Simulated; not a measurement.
**AlBeH2 (doublet): one geometry, many settings at twist about Al1–Be2 = 120.0°**

Aim: run AlBeH2 (doublet) at one geometry under a spread of methods and options, and see what each costs and gives.

The runs use an electronic-structure code, Gaussian basis; the settings change from run to run.

12 further runs of the same task are left out: 10 that didn't finish, 2 set aside as unsound or not needed. Runs told in other sessions of the task aren't counted.

### Step 1. The geometry

The geometry derives from a PBE0/def2-TZVP stationary point (not a proven minimum). One half is turned about the bond named; the halves are rigid.

4 atoms, charge 0, spin multiplicity 2.

Atoms are counted from 1 here; the program's logs count them from 0.

Bond lengths: Al1–H3 1.603 Å, Be2–H4 1.345 Å.

### Step 2. MRCISD+Q(relaxed)(5,4)/6-31G

in.yaml

```yaml
crystal:
  periodic: [false, false, false]
  atoms:
    - {symbol: Al, position_ang: [0.005592, -0.096874, 0.611519]}
    - {symbol: Be, position_ang: [0.005592, 0.135880, -1.695697]}
    - {symbol: H, position_ang: [0.005592, 0.988553, 1.791113]}
    - {symbol: H, position_ang: [-0.205270, 0.389750, -2.999325]}
basis:
  gaussian: {orbitals: 6-31G}
magnetization: {spin_polarized: false, initial_magnetization: 1}
correlation: {method: fic_mrcisd_q_relaxed, electrons: valence, active_space: {window: {electrons: 5, orbitals: 4}}}
```

Command:

```bash
$ dft run in.yaml --threads 1 --pin off --events-out ev --progress --plain --max-ram 2393MiB
```

The log of the run, shortened:

```text
Functional definition: HF
  name "HF"
  cite "Fock, Z. Phys. 61, 126 (1930) doi:10.1007/BF01340294"
  parent pbe
[...]
327 factors; integrals over basis functions are off by at most 2.0e-4 eV
[...]
mean field -7010.04537787 eV, -257.6144160574 hartree, gradient 9.4e-6 eV, S^2 0.750000; 4 other end points of the search recorded, 0 dependent functions left out
reference -7010.04537787 eV, -257.6144160574 hartree; 10, 9 occupied and 16, 17 virtual orbitals, 327 factors
state -7010.48114815 eV, -257.6304303198 hartree
contracted CI cycle   1: correlation 0.00000000 eV, 0.0000000000 hartree, residual 7.29e0 eV
contracted CI cycle   2: correlation -1.35675760 eV, -0.0498599221 hartree, residual 1.87e0 eV
contracted CI cycle   3: correlation -1.43919574 eV, -0.0528894678 hartree, residual 8.36e-1 eV
contracted CI cycle   4: correlation -1.45415170 eV, -0.0534390893 hartree, residual 3.64e-1 eV
contracted CI cycle   5: correlation -1.45744316 eV, -0.0535600481 hartree, residual 1.47e-1 eV
contracted CI cycle   6: correlation -1.45800723 eV, -0.0535807776 hartree, residual 6.70e-2 eV
contracted CI cycle   7: correlation -1.45813420 eV, -0.0535854434 hartree, residual 3.35e-2 eV
contracted CI cycle   8: correlation -1.45816639 eV, -0.0535866265 hartree, residual 1.66e-2 eV
contracted CI cycle   9: correlation -1.45817620 eV, -0.0535869868 hartree, residual 9.46e-3 eV
contracted CI cycle  10: correlation -1.45817879 eV, -0.0535870823 hartree, residual 4.70e-3 eV
contracted CI cycle  11: correlation -1.45817945 eV, -0.0535871064 hartree, residual 2.57e-3 eV
contracted CI cycle  12: correlation -1.45817964 eV, -0.0535871133 hartree, residual 1.18e-3 eV
state -7010.48114815 eV, -257.6304303198 hartree; corrected -7012.02481829 eV, -257.6871591511 hartree
Total energy: -7012.02481829 eV, -257.6871591511 hartree
```

It took 0.45 s on 1 thread of INTEL XEON PLATINUM 8581C at 2.30GHz, shared host.

From the report: 24 determinants; active occupations 2.00, 1.97, 1.00, 0.03.

### Step 3. MP2 on ROHF/6-31G*

in.yaml, as its differences from that of step 2:

```diff
@@ -8,4 +8,4 @@
 basis:
-  gaussian: {orbitals: 6-31G}
+  gaussian: {orbitals: "6-31G*"}
 magnetization: {spin_polarized: false, initial_magnetization: 1}
-correlation: {method: fic_mrcisd_q_relaxed, electrons: valence, active_space: {window: {electrons: 5, orbitals: 4}}}
+correlation: {method: mp2, electrons: all}
```

Same command.

The log of the run:

```text
Functional definition: HF
  name "HF"
  cite "Fock, Z. Phys. 61, 126 (1930) doi:10.1007/BF01340294"
  parent pbe
  exchange = exact_x
  correlation = 0
369 factors; integrals over basis functions are off by at most 1.2e-3 eV
mean field evaluation 1: about -7009.3044 eV, gradient 9.7e0 eV
mean field evaluation 2: about -7009.3944 eV, gradient 1.0e1 eV
mean field evaluation 4: about -7010.4839 eV, gradient 7.2e-1 eV
mean field evaluation 8: about -7010.4943 eV, gradient 2.4e-1 eV
mean field evaluation 16: about -7010.0788 eV, gradient 2.0e0 eV
mean field evaluation 32: about -7010.4967 eV, gradient 1.2e-1 eV
mean field -7010.49737615 eV, -257.6310266877 hartree, gradient 2.5e-6 eV, S^2 0.750000; 4 other end points of the search recorded, 0 dependent functions left out
mean field evaluation 64: about -7009.8184 eV, gradient 1.9e-1 eV
reference -7010.49737615 eV, -257.6310266877 hartree; 10, 9 occupied and 28, 29 virtual orbitals, 369 factors
second order -2.25886081 eV of doubles, -0.02813623 eV of singles
Total energy: -7012.78437319 eV, -257.7150722788 hartree
```

It took 0.33 s on 1 thread of INTEL XEON PLATINUM 8581C at 2.30GHz, shared host.

### Step 4. MRCISD+Q(relaxed)(7,6)/6-31G*

in.yaml, as its differences from that of step 3:

```diff
@@ -10,2 +10,2 @@
 magnetization: {spin_polarized: false, initial_magnetization: 1}
-correlation: {method: mp2, electrons: all}
+correlation: {method: fic_mrcisd_q_relaxed, electrons: valence, active_space: {window: {electrons: 7, orbitals: 6}}}
```

Same command.

The log of the run, shortened:

```text
Functional definition: HF
  name "HF"
  cite "Fock, Z. Phys. 61, 126 (1930) doi:10.1007/BF01340294"
  parent pbe
[...]
369 factors; integrals over basis functions are off by at most 1.2e-3 eV
[...]
mean field -7010.49737615 eV, -257.6310266877 hartree, gradient 2.5e-6 eV, S^2 0.750000; 4 other end points of the search recorded, 0 dependent functions left out
reference -7010.49737615 eV, -257.6310266877 hartree; 10, 9 occupied and 28, 29 virtual orbitals, 369 factors
state -7011.24908567 eV, -257.6586515029 hartree
contracted CI cycle   1: correlation 0.00000000 eV, 0.0000000000 hartree, residual 9.90e0 eV
contracted CI cycle   2: correlation -1.80252230 eV, -0.0662414728 hartree, residual 2.91e0 eV
contracted CI cycle   3: correlation -1.93531811 eV, -0.0711216287 hartree, residual 1.08e0 eV
contracted CI cycle   4: correlation -1.95891840 eV, -0.0719889233 hartree, residual 5.52e-1 eV
[...]
contracted CI cycle   5: correlation -2.17172857 eV, -0.0798095529 hartree, residual 1.60e-1 eV
contracted CI cycle   6: correlation -2.17236056 eV, -0.0798327782 hartree, residual 7.50e-2 eV
contracted CI cycle   7: correlation -2.17250908 eV, -0.0798382360 hartree, residual 3.52e-2 eV
contracted CI cycle   8: correlation -2.17254153 eV, -0.0798394285 hartree, residual 1.65e-2 eV
contracted CI cycle   9: correlation -2.17254925 eV, -0.0798397122 hartree, residual 8.44e-3 eV
contracted CI cycle  10: correlation -2.17255152 eV, -0.0798397956 hartree, residual 4.60e-3 eV
contracted CI cycle  11: correlation -2.17255211 eV, -0.0798398173 hartree, residual 2.31e-3 eV
contracted CI cycle  12: correlation -2.17255226 eV, -0.0798398231 hartree, residual 1.20e-3 eV
state -7011.03211612 eV, -257.6506780193 hartree; corrected -7013.34220521 eV, -257.7355722274 hartree
state -7011.24908567 eV, -257.6586515029 hartree; corrected -7013.35045179 eV, -257.7358752836 hartree
Total energy: -7013.35045179 eV, -257.7358752836 hartree
```

It took 1.8 s on 1 thread of INTEL XEON PLATINUM 8581C at 2.30GHz, shared host.

From the report: 300 determinants; active occupations 2.00, 1.98, 1.98, 1.00, 0.02, 0.02.

### Step 5. CASSCF(5,6)/6-31G

in.yaml, as its differences from that of step 4:

```diff
@@ -8,4 +8,7 @@
 basis:
-  gaussian: {orbitals: "6-31G*"}
+  gaussian: {orbitals: 6-31G}
 magnetization: {spin_polarized: false, initial_magnetization: 1}
-correlation: {method: fic_mrcisd_q_relaxed, electrons: valence, active_space: {window: {electrons: 7, orbitals: 6}}}
+hamiltonian: {pseudopotentials: {relativity: none}}
+correlation: {active_space: {window: {electrons: 5, orbitals: 6}}}
+scf: {lower_state_search: full}
+output: {forces: true}
```

The command is unchanged.

The log of the run, shortened:

```text
Functional definition: HF
  name "HF"
  cite "Fock, Z. Phys. 61, 126 (1930) doi:10.1007/BF01340294"
  parent pbe
[...]
327 factors; integrals over basis functions are off by at most 2.0e-4 eV
[...]
mean field -7010.04537787 eV, -257.6144160574 hartree, gradient 9.4e-6 eV, S^2 0.750000; 7 other end points of the search recorded, 0 dependent functions left out
reference -7010.04537787 eV, -257.6144160574 hartree; 10, 9 occupied and 16, 17 virtual orbitals, 327 factors
state -7010.86016938 eV, -257.6443590930 hartree
[...]
Total energy: -7010.86016938 eV, -257.6443590930 hartree
Atom 0 at     0.005592    -0.096874     0.611519 Å, force     0.026212    -0.534876    -0.053939 eV/Å
Atom 1 at     0.005592     0.135880    -1.695697 Å, force    -0.160040     0.376175    -0.255290 eV/Å
Atom 2 at     0.005592     0.988553     1.791113 Å, force     0.025955     0.364599     0.358327 eV/Å
Atom 3 at    -0.205270     0.389750    -2.999325 Å, force     0.107873    -0.205898    -0.049099 eV/Å
Dipole moment:     0.076011    -0.071772     0.021201 e Å
```

Wall time 1.4 s (1 thread of INTEL XEON PLATINUM 8581C at 2.30GHz, shared host).

From the report: 300 determinants; active occupations 1.98, 1.96, 1.00, 0.04, 0.02, 0.01.

### Step 6. CCSD(T)/STO-3G

in.yaml

```yaml
crystal:
  periodic: [false, false, false]
  atoms:
    - {symbol: Al, position_ang: [0.005592, -0.096874, 0.611519]}
    - {symbol: Be, position_ang: [0.005592, 0.135880, -1.695697]}
    - {symbol: H, position_ang: [0.005592, 0.988553, 1.791113]}
    - {symbol: H, position_ang: [-0.205270, 0.389750, -2.999325]}
basis:
  gaussian: {orbitals: STO-3G, point_charges: [{charge: -0.50, position_ang: [3.207, 0.829, -0.473]}]}
magnetization: {spin_polarized: true, initial_magnetization: 1}
hamiltonian: {xc: {name: B3LYP}}
correlation: {method: ccsd_t, electrons: outside_noble_gas}
```

Launched as before.

The log of the run, shortened:

```text
Functional definition: B3LYP
  name "B3LYP"
  cite "Stephens, Devlin, Chabalowski & Frisch, J. Phys. Chem. 98, 11623 (1994) doi:10.1021/j100096a001"
  cite "Becke, Phys. Rev. A 38, 3098 (1988) doi:10.1103/PhysRevA.38.3098"
  cite "Lee, Yang & Parr, Phys. Rev. B 37, 785 (1988) doi:10.1103/PhysRevB.37.785"
  cite "Vosko, Wilk & Nusair, Can. J. Phys. 58, 1200 (1980) doi:10.1139/p80-159"
[...]
174 factors; integrals over basis functions are off by at most 1.7e-3 eV
[...]
mean field -6943.21183362 eV, -255.1583286074 hartree, gradient 2.9e-6 eV, S^2 0.760817; 4 other end points of the search recorded, 0 dependent functions left out
6 core orbitals not correlated: weight in the atoms' cores, before any rotation towards them, 0.999 or more for the frozen orbitals, at most 0.000 for the correlated occupied ones
reference -6925.59500119 eV, -254.5109219567 hartree; 4, 3 occupied and 6, 7 virtual orbitals, 174 factors
second order -1.22554155 eV of doubles, -0.10902286 eV of singles
cycle   1  -1.69914258 eV  change   -3.6e-1 eV  update   6.0e-2
[...]
cycle  16  -1.92465944 eV  change   -5.3e-6 eV  update   2.4e-6
perturbative correction -0.02716068 eV, -0.0009981367 hartree
Total energy: -6927.54682131 eV, -254.5826500234 hartree
```

Run time: 0.87 s. Hardware: 1 thread of INTEL XEON PLATINUM 8581C at 2.30GHz, shared host.

From the report: ⟨S²⟩ of the determinant 0.761 (pure doublet: 0.75); correlation -1.9518 eV; T1 0.029; largest double amplitude 0.07. The orbitals are Kohn-Sham ones, so correlation energy and T1 don't compare with those on Hartree-Fock orbitals.

### Step 7. BCCD on ROHF/6-31G

in.yaml

```yaml
crystal:
  periodic: [false, false, false]
  atoms:
    - {symbol: Al, position_ang: [0.005592, -0.096874, 0.611519]}
    - {symbol: Be, position_ang: [0.005592, 0.135880, -1.695697]}
    - {symbol: H, position_ang: [0.005592, 0.988553, 1.791113]}
    - {symbol: H, position_ang: [-0.205270, 0.389750, -2.999325]}
basis:
  gaussian: {orbitals: 6-31G}
magnetization: {spin_polarized: false, initial_magnetization: 1}
correlation: {method: bccd, electrons: outside_noble_gas}
```

Launched as before.

The log of the run, shortened:

```text
Functional definition: HF
  name "HF"
  cite "Fock, Z. Phys. 61, 126 (1930) doi:10.1007/BF01340294"
  parent pbe
[...]
327 factors; integrals over basis functions are off by at most 2.0e-4 eV
[...]
mean field -7010.04537787 eV, -257.6144160574 hartree, gradient 9.4e-6 eV, S^2 0.750000; 6 other end points of the search recorded, 0 dependent functions left out
[...]
determinant -7010.04537787 eV, -257.6144160574 hartree, with singles and doubles -7011.94869821 eV, -257.6843617897 hartree
determinant -7009.32688173 eV, -257.5880118111 hartree, with singles and doubles -7011.39136156 eV, -257.6638800455 hartree
determinant -7006.96908516 eV, -257.5013643853 hartree, with singles and doubles -7009.25420309 eV, -257.5853409203 hartree
6 core orbitals not correlated: weight in the atoms' cores, before any rotation towards them, 1.000 or more for the frozen orbitals, at most 0.000 for the correlated occupied ones
reference -7010.04537787 eV, -257.6144160574 hartree; 4, 3 occupied and 16, 17 virtual orbitals, 327 factors
second order -1.29724306 eV of doubles, -0.01564253 eV of singles
cycle   1  -1.90498919 eV  change   -1.7e-3 eV  update   4.6e-3
[...]
cycle  12  -1.90278094 eV  change   -2.3e-6 eV  update   5.4e-6
Total energy: -7011.94815881 eV, -257.6843419671 hartree
```

Wall time 0.45 s (1 thread of INTEL XEON PLATINUM 8581C at 2.30GHz, shared host).

From the report: correlation -1.9028 eV; largest double amplitude 0.04.

### Step 8. NEVPT4(SD)(5,6)/6-31G*

in.yaml, as its differences from that of step 7:

```diff
@@ -8,4 +8,5 @@
 basis:
-  gaussian: {orbitals: 6-31G}
+  gaussian: {orbitals: "6-31G*"}
 magnetization: {spin_polarized: false, initial_magnetization: 1}
-correlation: {method: bccd, electrons: outside_noble_gas}
+correlation: {method: fic_nevpt4_sd, electrons: outside_noble_gas, active_space: {window: {electrons: 5, orbitals: 6}}}
+accuracy: high
```

The command is unchanged.

The log of the run:

```text
Functional definition: HF
  name "HF"
  cite "Fock, Z. Phys. 61, 126 (1930) doi:10.1007/BF01340294"
  parent pbe
  exchange = exact_x
  correlation = 0
717 factors; integrals over basis functions are off by at most 2.9e-9 eV
mean field evaluation 1: about -7009.3001 eV, gradient 9.7e0 eV
mean field evaluation 2: about -7009.3929 eV, gradient 1.0e1 eV
mean field evaluation 4: about -7010.4843 eV, gradient 7.2e-1 eV
mean field evaluation 8: about -7010.4943 eV, gradient 2.4e-1 eV
mean field evaluation 16: about -7010.4974 eV, gradient 1.8e-8 eV
mean field evaluation 32: about -7010.4288 eV, gradient 2.6e0 eV
mean field -7010.49738033 eV, -257.6310268414 hartree, gradient 1.8e-8 eV, S^2 0.750000; 4 other end points of the search recorded, 0 dependent functions left out
reference -7010.49738033 eV, -257.6310268414 hartree; 10, 9 occupied and 28, 29 virtual orbitals, 717 factors
state -7011.41164884 eV, -257.6646255894 hartree
state -7011.41164884 eV, -257.6646255894 hartree; corrected -7013.10070485 eV, -257.7266972528 hartree
Total energy: -7013.10070485 eV, -257.7266972528 hartree
```

It took 2.1 s on 1 thread of INTEL XEON PLATINUM 8581C at 2.30GHz, shared host.

From the report: 300 determinants; active occupations 1.98, 1.94, 1.00, 0.03, 0.03, 0.01.

### Step 9. CCSD on UHF/STO-3G

in.yaml

```yaml
crystal:
  periodic: [false, false, false]
  atoms:
    - {symbol: Al, position_ang: [0.005592, -0.096874, 0.611519]}
    - {symbol: Be, position_ang: [0.005592, 0.135880, -1.695697]}
    - {symbol: H, position_ang: [0.005592, 0.988553, 1.791113]}
    - {symbol: H, position_ang: [-0.205270, 0.389750, -2.999325]}
basis:
  gaussian: {orbitals: STO-3G}
magnetization: {spin_polarized: true, initial_magnetization: 1}
correlation: {method: ccsd, electrons: outside_noble_gas}
```

Launched as before.

The log of the run, shortened:

```text
Functional definition: HF
  name "HF"
  cite "Fock, Z. Phys. 61, 126 (1930) doi:10.1007/BF01340294"
  parent pbe
[...]
174 factors; integrals over basis functions are off by at most 1.7e-3 eV
[...]
mean field -6925.73998398 eV, -254.5162499761 hartree, gradient 1.4e-6 eV, S^2 0.784713; 5 other end points of the search recorded, 0 dependent functions left out
determinant -6925.73998398 eV, -254.5162499761 hartree, with singles and doubles -6927.42889074 eV, -254.5783161548 hartree
determinant -6924.34997232 eV, -254.4651679899 hartree, with singles and doubles -6926.42818268 eV, -254.5415408120 hartree
determinant -6923.28189595 eV, -254.4259169071 hartree, with singles and doubles -6925.26351534 eV, -254.4987400766 hartree
6 core orbitals not correlated: weight in the atoms' cores, before any rotation towards them, 0.999 or more for the frozen orbitals, at most 0.001 for the correlated occupied ones
reference -6925.73998398 eV, -254.5162499761 hartree; 4, 3 occupied and 6, 7 virtual orbitals, 174 factors
second order -1.05632038 eV of doubles, -0.00000000 eV of singles
cycle   1  -1.68851346 eV  change    3.9e-4 eV  update   2.7e-3
[...]
cycle  13  -1.68997762 eV  change    3.2e-6 eV  update   1.7e-6
Total energy: -6927.42996159 eV, -254.5783555079 hartree
```

Wall time 0.21 s (1 thread of INTEL XEON PLATINUM 8581C at 2.30GHz, shared host).

From the report: ⟨S²⟩ of the determinant 0.785 (pure doublet: 0.75); correlation -1.6900 eV; T1 0.029; largest double amplitude 0.08.

### Step 10. NEVPT4(SD)(3,8)/6-31G

in.yaml, as its differences from that of step 9:

```diff
@@ -8,4 +8,4 @@
 basis:
-  gaussian: {orbitals: STO-3G}
-magnetization: {spin_polarized: true, initial_magnetization: 1}
-correlation: {method: ccsd, electrons: outside_noble_gas}
+  gaussian: {orbitals: 6-31G, point_charges: [{charge: -1.00, position_ang: [3.299, -0.622, 0.037]}]}
+magnetization: {spin_polarized: false, initial_magnetization: 1}
+correlation: {method: fic_nevpt4_sd, electrons: all, active_space: {window: {electrons: 3, orbitals: 8}, states: [{multiplicity: 2, weights: [0.5, 0.5, 1]}], root: 0}}
```

Same command.

The log of the run, shortened:

```text
Functional definition: HF
  name "HF"
  cite "Fock, Z. Phys. 61, 126 (1930) doi:10.1007/BF01340294"
  parent pbe
[...]
540 factors; integrals over basis functions are off by at most 2.6e-7 eV
[...]
mean field -7010.85174258 eV, -257.6440494140 hartree, gradient 9.6e-6 eV, S^2 0.750000; 2 other end points of the search recorded, 0 dependent functions left out
reference -7010.85174258 eV, -257.6440494140 hartree; 10, 9 occupied and 16, 17 virtual orbitals, 540 factors
state -7011.34895741 eV, -257.6623217219 hartree
state -7010.22035622 eV, -257.6208463929 hartree
state -7008.83308487 eV, -257.5698651113 hartree
state -7011.34895741 eV, -257.6623217219 hartree; corrected -7012.81992560 eV, -257.7163788057 hartree
state -7010.22035622 eV, -257.6208463929 hartree; corrected -7011.70748802 eV, -257.6754974788 hartree
state -7008.83308487 eV, -257.5698651113 hartree; corrected -7010.35852176 eV, -257.6259238829 hartree
Total energy: -7012.81992560 eV, -257.7163788057 hartree
```

It took 2.4 s on 1 thread of INTEL XEON PLATINUM 8581C at 2.30GHz, shared host; peak memory 0.29 GiB.

From the report: 224 determinants; active occupations (of the averaged states) 1.87, 0.47, 0.38, 0.26, 0.01, 0.01, 0.00, 0.00.

### Step 11. All runs side by side

Where basis and cores are those of an earlier FCI/6-31G run (-7012.0007 eV), and the records show the same count of frozen orbitals and kind of state, the miss against it is given; a blank cell means that this couldn't be shown.

```
                                                                   level         correlated  functions  energy (eV)  from FCI (meV)    time
                                            MRCISD+Q(relaxed)(5,4)/6-31G            valence         26   -7012.0248                  0.45 s
                                                      MP2 on ROHF/6-31G*                all         38   -7012.7844                  0.33 s
                                           MRCISD+Q(relaxed)(7,6)/6-31G*            valence         38   -7013.3505                   1.8 s
                                                       CASSCF(5,6)/6-31G                            26   -7010.8602                   1.4 s
               CCSD(T)/STO-3G (beside a point charge, on B3LYP orbitals)  outside noble gas         16   -6927.5468                  0.87 s
                                                      BCCD on ROHF/6-31G  outside noble gas         26   -7011.9482            52.5  0.45 s
                                                  NEVPT4(SD)(5,6)/6-31G*  outside noble gas         38   -7013.1007                   2.1 s
                                                      CCSD on UHF/STO-3G  outside noble gas         16   -6927.4300                  0.21 s
NEVPT4(SD)(3,8)/6-31G (lowest root of an average, beside a point charge)                all         26   -7012.8199                   2.4 s
```

### Step 12. Summary of results

| quantity | value |
| --- | --- |
| runs | 9 |
| quickest | CCSD on UHF/STO-3G, 0.21 s |
| slowest | NEVPT4(SD)(3,8)/6-31G (lowest root of an average, beside a point charge), 2.4 s |

What this shows: Total energies in different bases, with other cores or another treatment of relativity can't be set against each other. NEVPT4(SD)(3,8)/6-31G (lowest root of an average, beside a point charge) took 12 times as long as CCSD on UHF/STO-3G; the jobs differ in more than the method.

Hardware for the timed runs behind this: one thread of Intel Xeon Platinum 8581C. The machines were shared, and the program was a development build.
